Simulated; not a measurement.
# ZrRu: response to strain

ZrRu is deformed so: z strained by -1 % at fixed volume. What stress and forces result, by LAPW, PAW and all-electron datasets made for the crystal?

Computed with an electronic-structure code (DFT PBE, scalar-relativistic, unless a step's input says otherwise).

1 further run of the same task is left out (it didn't finish). Runs told in other sessions of the task aren't counted.

## 1. Starting point

The structure is cubic, space group Pm-3m (No. 221). Conventional cell: a = 3.250 Å, b = 3.250 Å, c = 3.250 Å, α = 90.00°, β = 90.00°, γ = 90.00°. Zr (site symmetry m-3m) has 8 Ru at 2.81 Å in its first shell of neighbours. Ru (site symmetry m-3m) has 8 Zr at 2.81 Å in its first shell of neighbours.

Structure file:

```cif
data_structure
_symmetry_space_group_name_H-M 'Pm-3m'
_symmetry_Int_Tables_number 221
_cell_length_a 3.2500
_cell_length_b 3.2500
_cell_length_c 3.2500
_cell_angle_alpha 90.000
_cell_angle_beta 90.000
_cell_angle_gamma 90.000
_cell_volume 34.33
loop_
_atom_site_label
_atom_site_type_symbol
_atom_site_symmetry_multiplicity
_atom_site_Wyckoff_symbol
_atom_site_fract_x
_atom_site_fract_y
_atom_site_fract_z
_atom_site_occupancy
Zr1 Zr 1 b 0.50000 0.50000 0.50000 1
Ru1 Ru 1 a 0.00000 0.00000 0.00000 1
```

The file gives the conventional cell by its symmetry; the runs use the cell typed in the input.

Atoms are numbered in the order of the input: Zr1, Ru2.

## 2. After the deformation

Space group Pm-3m before, P4/mmm after.

## 3. All-electron LAPW

Contents of input.yaml:

```yaml
crystal:
  lattice:
    - [3.2663728997, 0.0, 0.0]
    - [0.0, 3.2663728997, 0.0]
    - [0.0, 0.0, 3.2175]
  atoms:
    - { symbol: Zr, position: [0.5, 0.5, 0.5] }
    - { symbol: Ru, position: [0.0, 0.0, 0.0] }
kpoints:
  mp_grid: { grid: [13, 13, 13] }
scf:
  occupations: { method: fermi_dirac, width: 0.08 }
hamiltonian:
  xc: pbe
  pseudopotentials: { kind: all_electron, lapw: { basis_error: 0.00025 } }
output:
  forces: true
  stress: true
  eigenvalues: true
```

Launch:

```sh
$ dft run input.yaml --threads 1 --pin off --max-ram 2048MiB --backend cpu --events-out ev --progress --plain --runs-dir out
```

The log of the run:

```text
LAPW: plane waves up to 8.383 Å⁻¹, error target 2.5e-4 eV per atom; small_component_spin mean_spin; Zr in spheres of 1.370 Å, 30 of its electrons in bands, Dirac shells []; Ru in spheres of 1.444 Å, 26 of its electrons in bands, Dirac shells []
Engine: dft
Pseudopotentials: kind: all_electron
Pseudopotential: Zr, LAPW, valence charge 30, Koelling and Harmon's equation, gaussian nucleus
Pseudopotential: Ru, LAPW, valence charge 26, Koelling and Harmon's equation, gaussian nucleus
Functional definition: PBE
  parameter kappa = 0.804
  parameter beta = 0.06672455060314922
  exchange = pbe_x(kappa = kappa, mu = beta*pi^2/3)
  correlation = pbe_c(beta = beta)
Crystal: 2 atoms, lattice volume = 34.328 Å³
Basis set: ecut = 267.7557201212766 eV, 341 PW (Γ), exchange–correlation at level 2
Bands: 34, of which v1, the nominal top of the filled ones, is band 28 counted from 1 (27 counted from 0)
Symmetry: 16 space group operations
Space group: P4/mmm (ITA 123), of the structure as read, at distance tolerance 3.3e-5 Å
k-points: 196 of 2197
Non-local potential: Zr, projectors of the file, none
Non-local potential: Ru, projectors of the file, none
Initial density: superposition of atomic densities (chi_scale 0.1, normalization cell, long waves kept (reshape's long-wave potential 0.00 eV rms))
Initial wavefunctions: plane waves of lowest kinetic energy (no species holds an atomic orbital)
Functional: x = pbe(κ = 0.804, μ = 0.2195149727645171), c = pbe(β = 0.06672455060314922)
iter 1 solved again at ethr=1.48e-3 eV; its pass at ethr=1.00e-1 eV (dr2=8.30e-1 eV) is discarded
SCF iter   1: F=—  HF=-221224.518178 eV  |F-HF|=—  |Δ(HF+E_count)|=         —  Δρ=4.61e-2  dr2=8.31e-1  ethr=1.48e-3  ⟨swp⟩=2.0  Hψ=41036  notcnv=0
preconditioner: auto → Kerker (q_TF=auto, 2.960 Å⁻¹)  [metal: Δε(μ)=0.024 eV  Ē_g=6.078 eV  σ=0.080 eV  W_gap=0.07  n_scr=18 (ndim 8)  ℏωp=22.0 eV  f_vac=0.000  D(μ)=0.56/eV (n_scr^D=0)]
SCF iter   2: F=—  HF=-221225.796562 eV  |F-HF|=—  |Δ(HF+E_count)|=    1.28e0  Δρ=8.58e-2  dr2=4.95e0  ethr=1.48e-3  ⟨swp⟩=2.4  Hψ=19880  notcnv=0  recentre
SCF iter   3: F=—  HF=-221223.676113 eV  |F-HF|=—  |Δ(HF+E_count)|=    2.12e0  Δρ=1.76e-2  dr2=1.03e-1  ethr=1.48e-3  ⟨swp⟩=2.0  Hψ=18317  notcnv=0
SCF iter   4: F=—  HF=-221223.603230 eV  |F-HF|=—  |Δ(HF+E_count)|=         —  Δρ=4.66e-3  dr2=1.45e-2  ethr=1.84e-4  ⟨swp⟩=2.0  Hψ=20928  notcnv=0
the basis was enlarged: its passes take 1.7 MiB over the memory plan, 1 of 1 planned eigensolver slots
SCF iter   5: F=—  HF=-221223.598201 eV  |F-HF|=—  |Δ(HF+E_count)|=   5.03e-3  Δρ=3.51e-3  dr2=3.57e-3  ethr=2.58e-5  ⟨swp⟩=2.0  Hψ=19909  notcnv=0
SCF iter   6: F=—  HF=-221223.596788 eV  |F-HF|=—  |Δ(HF+E_count)|=   1.41e-3  Δρ=2.09e-3  dr2=2.10e-3  ethr=6.37e-6  ⟨swp⟩=2.0  Hψ=19908  notcnv=0
SCF iter   7: F=—  HF=-221223.596372 eV  |F-HF|=—  |Δ(HF+E_count)|=   4.16e-4  Δρ=1.37e-3  dr2=1.32e-3  ethr=3.76e-6  ⟨swp⟩=2.0  Hψ=19899  notcnv=0
iter 8 solved again at ethr=1.17e-8 eV; its pass at ethr=2.35e-6 eV (dr2=6.58e-6 eV) is discarded
SCF iter   8: F=—  HF=-221223.595994 eV  |F-HF|=—  |Δ(HF+E_count)|=   3.78e-4  Δρ=1.58e-4  dr2=6.60e-6  ethr=1.17e-8  ⟨swp⟩=2.0  Hψ=33158  notcnv=0
SCF iter   9: F=—  HF=-221223.595983 eV  |F-HF|=—  |Δ(HF+E_count)|=   1.09e-5  Δρ=1.11e-4  dr2=8.82e-6  ethr=1.17e-8  ⟨swp⟩=2.0  Hψ=19911  notcnv=0
SCF iter  10: F=—  HF=-221223.595980 eV  |F-HF|=—  |Δ(HF+E_count)|=   2.49e-6  Δρ=9.24e-5  dr2=6.12e-6  ethr=1.17e-8  ⟨swp⟩=2.0  Hψ=19910  notcnv=0
SCF iter  11: F=—  HF=-221223.595979 eV  |F-HF|=—  |Δ(HF+E_count)|=   1.47e-6  Δρ=1.95e-5  dr2=2.49e-7  ethr=1.09e-8  ⟨swp⟩=2.0  Hψ=19910  notcnv=0
SCF iter  12: F=-221223.595979 eV  HF=-221223.595979 eV  |F-HF|=1.79e-8  |Δ(HF+E_count)|=   4.63e-8  Δρ=5.50e-6  dr2=1.40e-8  ethr=4.45e-10  ⟨swp⟩=2.0  Hψ=19910  notcnv=0
SCF 1 converged in 12 iterations: F = -221223.595979 eV  dr2 = 1.40e-8
SCF converged after 12 iterations
Free energy (F): -221223.595979 eV
Harris-Foulkes:  -221223.595979 eV  (|F-HF|=1.79e-8)
Internal energy: -221223.582990 eV  (E = F + TS)
E sigma→0 (E₀):  -221223.589485 eV
Entropy (-TS):   -0.012988 eV (-6.494 meV/atom)
Fermi energy:    21.067594 eV
--- Per-component energies (eV) ---
  E_band       = -6562.031164
  E_kinetic    = 229364.667929
  E_xc         = -6753.904890
  E_electrostatic = -443834.346029  (all electrons and nuclei)
  E_smearing   = -0.012988  (= −TS)
  E_closure    = 0.000000  (closes the sum)
  E_atoms      = -221205.755431  (free atoms, spherical and without spin; not in F)
  Σ components = -221223.595979   (vs F -221223.595979, Δ=0.00e0)
  Basis errors (estimates in eV, not in F): energy 5.6e-5 per atom: plane waves 4.7e-5 (2.5e-5 summed), levels above the bands 3.2e-47, relativity 1.3e-8, radial functions 9.1e-6, core shells 1.0e-7; eigenvalues (radial functions only) 5.5e-7; not estimated: angular momenta, meshes, grids; target (lapw.basis_error) 2.5e-4; muffin-tin radii Zr 1.370 Å, Ru 1.444 Å
--- Forces (eV/Å), atoms counted from 1 ---
  atom   1  Zr    -0.00000000    -0.00000000     0.00000000
  atom   2  Ru    -0.00000000     0.00000000     0.00000000
  max |Σ_I F_I| component: 1.22e-29 eV/Å
--- Stress (GPa, compression-positive) ---
        2.375307       0.000000       0.000000
        0.000000       2.375307       0.000000
        0.000000       0.000000       5.883497
  P = ⅓ Tr σ = 3.5447 GPa (35.447 kbar)
--- Band table (eV; the first three rows and the last of 196) ---
  k-point 0: bands = ["-377.6774", "-290.5589", "-290.5587", "-290.5587", "-248.3391", "-248.3351", "-248.2897", "-248.2856", "-248.2856", "-147.7226", "-147.7223", "-147.7155", "-147.7155", "-147.7149", "-51.4921", "-27.8030", "-21.4879", "-21.4879", "-21.4673", "-5.6477", "-5.6477", "-5.6234", "14.3192", "16.2143", "16.2504", "19.3508", "19.4765", "19.4765", "22.7538", "22.9472", "25.9142", "25.9142", "25.9232", "29.4392"]
  k-point 1: bands = ["-377.6774", "-290.5589", "-290.5587", "-290.5587", "-248.3391", "-248.3351", "-248.2897", "-248.2856", "-248.2856", "-147.7226", "-147.7223", "-147.7155", "-147.7155", "-147.7149", "-51.4918", "-27.8011", "-21.4873", "-21.4873", "-21.4713", "-5.6569", "-5.6465", "-5.6465", "14.4467", "16.2740", "16.3528", "19.3859", "19.4592", "19.4592", "22.8069", "22.8143", "25.4714", "25.4714", "25.8422", "29.4562"]
  k-point 2: bands = ["-377.6774", "-290.5589", "-290.5587", "-290.5587", "-248.3391", "-248.3351", "-248.2897", "-248.2856", "-248.2856", "-147.7226", "-147.7223", "-147.7155", "-147.7155", "-147.7149", "-51.4909", "-27.7955", "-21.4856", "-21.4856", "-21.4824", "-5.7485", "-5.6432", "-5.6432", "14.8157", "16.4508", "16.6403", "19.4162", "19.4162", "19.4870", "22.4139", "22.9760", "24.5945", "24.5945", "25.6163", "28.5845"]
  k-point 195: bands = ["-377.6774", "-290.5589", "-290.5587", "-290.5587", "-248.3391", "-248.3351", "-248.2897", "-248.2856", "-248.2856", "-147.7226", "-147.7223", "-147.7155", "-147.7155", "-147.7149", "-51.4776", "-27.6830", "-21.5460", "-21.5458", "-21.5403", "-6.0670", "-6.0218", "-6.0204", "18.1839", "18.3135", "18.3424", "19.1075", "19.1514", "19.2460", "21.1952", "21.2849", "26.1076", "26.2199", "27.8445", "30.4629"]
```

Wall time 1.7 min (1 thread of Arm Neoverse V1, shared host); peak memory 0.83 GiB.

This run gives: pressure 3.54 GPa; no gap.

## 4. Frozen-core PAW

Changes to input.yaml since step 3:

```diff
@@ -14,3 +14,3 @@
   xc: pbe
-  pseudopotentials: { kind: all_electron, lapw: { basis_error: 0.00025 } }
+  pseudopotentials: { kind: paw }
 output:
@@ -19 +19,2 @@
   eigenvalues: true
+  efg: { contact_densities: true }
```

Launch:

```sh
$ dft run input.yaml --threads 1 --pin off --max-ram 2048MiB --backend cpu --events-out ev --progress --plain --runs-dir out
```

The log of the run:

```text
Zr, Ru: output.efg is read without spin–orbit coupling, which moves field gradients at and beside such atoms by some per cent and up to a factor of two; PAW files take it under magnetization.noncollinear and magnetization.spin_orbit
[... 1 set-up line as earlier in the session ...]
Pseudopotentials: kind: paw
Pseudopotential: Zr, paw, valence charge 12, recommended cutoff 420 eV (normal)
Pseudopotential: Ru, paw, valence charge 16, recommended cutoff 420 eV (normal)
[... 5 set-up lines as earlier in the session ...]
Crystal: 2 atoms, lattice volume = 34.328 Å³
Basis set: ecut = 420 eV, 691 PW (Γ), exchange–correlation on 48×48×48 points (8 copies of the dense FFT grid, shifted against one another)
Bands: 18, of which v1, the nominal top of the filled ones, is band 14 counted from 1 (13 counted from 0)
[... 2 set-up lines as earlier in the session ...]
k-points: 196 of 2197
Non-local potential: Zr, projectors of the file, l = 0: 3, l = 1: 2, l = 2: 2, l = 3: 2
Non-local potential: Ru, projectors of the file, l = 0: 3, l = 1: 2, l = 2: 2, l = 3: 1
PAW form: soft (Blöchl's): semilocal exchange-correlation on the pseudo side does not see the compensation charge
PAW one-centre angular grid: Zr, 590 points (default); XC on 64 Gauss nodes
PAW one-centre angular grid: Ru, 590 points (default); XC on 64 Gauss nodes
Initial density: superposition of atomic densities (neutral atoms: chi_scale 0, normalization atom), corrected by the library's trained network
Initial wavefunctions: pseudopotential atomic-orbital guess
[... 1 set-up line as earlier in the session ...]
SCF iter   1: F=—  HF=-10063.823563 eV  |F-HF|=—  |Δ(HF+E_count)|=         —  Δρ=3.02e-3  dr2=4.60e-3  ethr=1.77e-3  ⟨swp⟩=4.8  Hψ=14310  notcnv=0
preconditioner: auto → none  [metal: Δε(μ)=0.074 eV  Ē_g=4.762 eV  σ=0.080 eV  W_gap=0.22  n_scr=6 (ndim 8)  ℏωp=22.0 eV  f_vac=0.000  D(μ)=0.57/eV (n_scr^D=0)  sad-step TF]
SCF iter   2: F=—  HF=-10063.823953 eV  |F-HF|=—  |Δ(HF+E_count)|=   3.90e-4  Δρ=2.00e-3  dr2=2.34e-3  ethr=1.64e-5  ⟨swp⟩=2.2  Hψ=7258  notcnv=0
SCF iter   3: F=—  HF=-10063.823754 eV  |F-HF|=—  |Δ(HF+E_count)|=   1.99e-4  Δρ=2.31e-4  dr2=9.94e-6  ethr=8.35e-6  ⟨swp⟩=1.9  Hψ=3731  notcnv=0
SCF iter   4: F=—  HF=-10063.823759 eV  |F-HF|=—  |Δ(HF+E_count)|=   4.64e-6  Δρ=9.14e-5  dr2=3.07e-6  ethr=3.55e-8  ⟨swp⟩=2.1  Hψ=6212  notcnv=0
SCF iter   5: F=—  HF=-10063.823759 eV  |F-HF|=—  |Δ(HF+E_count)|=   1.48e-8  Δρ=2.82e-5  dr2=3.14e-7  ethr=1.10e-8  ⟨swp⟩=2.3  Hψ=4789  notcnv=0
SCF iter   6: F=-10063.823759 eV  HF=-10063.823759 eV  |F-HF|=1.14e-8  |Δ(HF+E_count)|=   3.75e-8  Δρ=5.42e-6  dr2=1.24e-8  ethr=3.57e-10  ⟨swp⟩=4.0  Hψ=12483  notcnv=0
SCF 1 converged in 6 iterations: F = -10063.823759 eV  dr2 = 1.24e-8
SCF converged after 6 iterations
Free energy (F): -10063.823759 eV
Harris-Foulkes:  -10063.823759 eV  (|F-HF|=1.14e-8)
Internal energy: -10063.810753 eV  (E = F + TS)
E sigma→0 (E₀):  -10063.817256 eV
Entropy (-TS):   -0.013006 eV (-6.503 meV/atom)
Fermi energy:    18.981378 eV
--- Per-component energies (eV) ---
  E_band       = -161.497501
  E_kinetic    = 851.405349
  E_local      = -2044.987717  (includes V_loc(G=0)·N_el)
  E_nonlocal   = 423.038946
  E_hartree    = 672.079203
  E_xc         = -353.716544
  E_vxc        = -432.087555  (∫ρ·V_xc dr)
  E_paw        = -6415.234943  (= ΣΔE_a)
  E_vpaw       = -303.028472  (= ΣTr[D̂ρ^β])
  E_aug_tail   = -0.000160  (compensation charges beyond the density's cutoff)
  E_ewald      = -3196.394888
  E_smearing   = -0.013006  (= −TS)
  E_closure    = 0.000000  (closes the sum)
  Σ components = -10063.823759   (vs F -10063.823759, Δ=0.00e0)
--- Forces (eV/Å), atoms counted from 1 ---
  atom   1  Zr     0.00000000    -0.00000000     0.00000000
  atom   2  Ru    -0.00000000     0.00000000     0.00000000
  max |Σ_I F_I| component: 1.26e-29 eV/Å
--- Stress (GPa, compression-positive) ---
        2.386123       0.000000       0.000000
        0.000000       2.386123       0.000000
        0.000000       0.000000       5.894894
  P = ⅓ Tr σ = 3.5557 GPa (35.557 kbar)
--- PAW observables at the nuclei: V_zz in 10²¹ V/m², potentials from the cell's mean, atoms counted from 1 ---
  atom   1  Zr V_zz =    +0.184653   η = 0.0000   by run symmetry: allowed
            electrostatic potential = -5933.654694 V   contact ρ = 490539.575266 e/Å³
  atom   2  Ru V_zz =    -1.510508   η = 0.0000   by run symmetry: allowed
            electrostatic potential = -6801.094162 V   contact ρ = 719493.330557 e/Å³
--- Band table (eV; the first three rows and the last of 196) ---
  k-point 0: bands = ["-53.5797", "-29.8889", "-23.5768", "-23.5768", "-23.5559", "-7.7331", "-7.7331", "-7.7088", "12.2334", "14.1273", "14.1635", "17.2645", "17.3903", "17.3903", "20.6661", "20.8594", "23.8256", "23.8256"]
  k-point 1: bands = ["-53.5793", "-29.8869", "-23.5762", "-23.5762", "-23.5599", "-7.7423", "-7.7319", "-7.7319", "12.3609", "14.1871", "14.2660", "17.2997", "17.3731", "17.3731", "20.7192", "20.7267", "23.3836", "23.3836"]
  k-point 2: bands = ["-53.5784", "-29.8814", "-23.5744", "-23.5744", "-23.5710", "-7.8340", "-7.7286", "-7.7286", "12.7300", "14.3639", "14.5536", "17.3301", "17.3301", "17.4008", "20.3266", "20.8884", "22.5074", "22.5074"]
  k-point 195: bands = ["-53.5651", "-29.7688", "-23.6349", "-23.6347", "-23.6289", "-8.1525", "-8.1074", "-8.1059", "16.0978", "16.2276", "16.2564", "17.0211", "17.0651", "17.1598", "19.1083", "19.1981", "24.0198", "24.1321"]
```

It took 8.5 s on 1 thread of Arm Neoverse V1, shared host; peak memory 0.43 GiB.

In short: pressure 3.56 GPa; no gap; Vzz Zr1 0.18 (η = 0.00), Ru2 -1.51 (η = 0.00) (10²¹ V/m²).

(Part 1 of 2 ends here.)
